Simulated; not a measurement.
# ScOF: a trial structure relaxed

Aim: relax a trial structure of ScOF and see where it ends.

Method: DFT PBE, scalar-relativistic, plane waves, PAW.

### 1 The system as given

Symmetry: P-6m2, No. 187, hexagonal system. The conventional cell has a = 3.638 Å, b = 3.638 Å, c = 3.712 Å, α = 90.00°, β = 90.00°, γ = 120.00°. Sc (site symmetry -6m2) is surrounded by 6 O at 2.80 Å and 6 F at 2.80 Å. O (site symmetry -6m2) is surrounded by 3 F at 2.10 Å and 6 Sc at 2.80 Å. F (site symmetry -6m2) has 3 O at 2.10 Å and 6 Sc at 2.80 Å as nearest neighbours.

Structure file:

```cif
data_structure
_symmetry_space_group_name_H-M 'P 1'
_symmetry_Int_Tables_number 1
_cell_length_a 3.6379
_cell_length_b 3.6379
_cell_length_c 3.7115
_cell_angle_alpha 90.000
_cell_angle_beta 90.000
_cell_angle_gamma 120.000
_cell_volume 42.54
loop_
_atom_site_label
_atom_site_type_symbol
_atom_site_fract_x
_atom_site_fract_y
_atom_site_fract_z
_atom_site_occupancy
Sc1 Sc 0.00000 0.00000 0.00000 1
O1 O 0.33333 0.66667 0.50000 1
F1 F 0.66667 0.33333 0.50000 1
```

The cell is invented: species swapped into a database cell of LaCuSi (P-6m2, No. 187), with Sc on the La sites, F on the Si sites and O on the Cu sites. Lengths come from tabulated atomic sizes and are only a guess.

### 2 The guess as it stands, on a coarse mesh

File input.yaml:

```yaml
crystal:
  lattice:
    - [3.63786425, 0.0, 0.0]
    - [-1.81893213, 3.15048286, 0.0]
    - [0.0, 0.0, 3.71150943]
  atoms:
    - { symbol: Sc, position: [0.0, 0.0, 0.0] }
    - { symbol: O, position: [0.33333333, 0.66666667, 0.5] }
    - { symbol: F, position: [0.66666667, 0.33333333, 0.5] }
basis:
  ecutwfc: 420
kpoints:
  mp_grid: { grid: [6, 6, 6] }
hamiltonian:
  xc: pbe
scf:
  occupations: { method: gaussian, width: 0.1 }
  lower_state_search: "off"
output:
  forces: true
  stress: true
  eigenvalues: true
```

On the command line:

```bash
$ dft run input.yaml --threads 1 --pin off --max-ram 2560MiB --backend cpu --events-out ev --progress --plain --runs-dir out
```

Log, cut to the lines that bear on the results:

```text
Warning: RAYON_NUM_THREADS=1 ignored (pool sized by the plan → 1); use --threads N
[...]
Pseudopotentials: kind: paw
Pseudopotential: Sc, paw, valence charge 11, recommended cutoff 420 eV (normal), Sc.paw
Pseudopotential: O, paw, valence charge 6, recommended cutoff 420 eV (normal), O.paw
Pseudopotential: F, paw, valence charge 7, recommended cutoff 420 eV (normal), F.paw
Functional definition: PBE
[...]
Crystal: 3 atoms, lattice volume = 42.538 Å³
Basis set: ecut = 420 eV, 829 PW (Γ), exchange–correlation on 50×50×50 points (8 copies of the dense FFT grid, shifted against one another)
Bands: 16, of which v1, the nominal top of the filled ones, is band 12 counted from 1 (11 counted from 0)
Symmetry: 12 space group operations
[...]
SCF converged after 7 iterations
Free energy (F): -3509.574198 eV
[...]
E sigma→0 (E₀):  -3509.565101 eV
Entropy (-TS):   -0.018195 eV (-6.065 meV/atom)
Fermi energy:    7.763487 eV
[...]
--- Forces (eV/Å), atoms counted from 1 ---
  atom   1  Sc    -0.00000000    -0.00000000     0.00000000
  atom   2  O      0.00000000    -0.00000000     0.00000000
  atom   3  F      0.00000000     0.00000000     0.00000000
[...]
--- Stress (GPa, compression-positive) ---
        9.245659       0.000000       0.000000
        0.000000       9.245659       0.000000
        0.000000       0.000000     -55.015148
  P = ⅓ Tr σ = -12.1746 GPa (-121.746 kbar)
--- Band table (eV; the first three rows and the last of 28) ---
  k-point 0: bands = ["-43.6664", "-22.1892", "-22.1892", "-22.0713", "-15.4444", "-8.6197", "2.6311", "2.6816", "2.6816", "6.1254", "6.6108", "6.6949", "6.6949", "8.7500", "8.7665", "8.7665"]
[...]
```

Run time: 2.2 s. Hardware: 1 thread of Arm Neoverse V2, shared host; peak memory 0.3 GiB.

From the probe: pressure -12.2 GPa, largest force 0.00 eV/Å, gap on this mesh none (metal). A guess like this is first relaxed loosely on the coarse mesh.

### 3 Spin check on a coarse mesh

input.yaml: that of step 2 with these lines changed.

```diff
@@ -7,4 +7,4 @@
     - { symbol: Sc, position: [0.0, 0.0, 0.0] }
-    - { symbol: O, position: [0.33333333, 0.66666667, 0.5] }
-    - { symbol: F, position: [0.66666667, 0.33333333, 0.5] }
+    - { symbol: O, position: [0.33333333, 0.66666667, 0.5], spin: 1.0 }
+    - { symbol: F, position: [0.66666667, 0.33333333, 0.5], spin: 1.0 }
 basis:
@@ -22 +22,4 @@
   eigenvalues: true
+  populations: true
+magnetization:
+  spin_polarized: true
```

On the command line:

```bash
$ dft run input.yaml --threads 1 --pin off --max-ram 2560MiB --backend cpu --events-out ev --progress --plain --runs-dir out
```

Log, cut to the lines that bear on the results:

```text
[...]
SCF converged after 21 iterations
Magnetization: 0.3433 μB (12.1716 up, 11.8284 down)
Absolute magnetization: 0.7837 μB (∫|ρ↑−ρ↓|, with the PAW one-centre terms)
Spin contamination: 0.1121 ħ² per cell (⟨S²⟩ above its minimum at these occupations)
Per-site moments (μB) at R_I (Å): [(-0.1428057324926171, 1.1561174573203057), (0.3570170574814181, 0.8663827859526432), (0.1836381947084429, 0.8663827859526432)]
[...]
--- Band table (eV; the first three rows and the last of 56) ---
  k-point 0 ↑: bands = ["-43.5535", "-22.0734", "-22.0734", "-21.9658", "-15.6333", "-8.9507", "2.4600", "2.4600", "2.5388", "5.9532", "6.3738", "6.3738", "6.7258", "8.8071", "8.8365", "8.8365", "9.3387"]
[...]
--- Löwdin populations: 3 sites ---
  site symbol       q [e]    m [muB]
     0     Sc      9.8083    -0.2169
     1      O      6.6375     0.3961
     2      F      7.4482     0.1740
  spilling = 0.004417 (of n_electrons = 24.000000)
```

Wall time 8.6 s (1 thread of Arm Neoverse V2, shared host); peak memory 0.32 GiB.

Site by site:

```tsv
atom	moment in the atom's sphere (μB)	Löwdin electrons
Sc1	-0.14	9.81
O2	0.36	6.64
F3	0.18	7.45
```

The same cell is solved with trial moments on F and O. The largest site moment that stays is 0.36 μB and the cell's total 0.34 μB. The workflow keeps spin only above 0.25 μB on a site, so spin is kept from here on.

(Continued in part 2 of 3.)
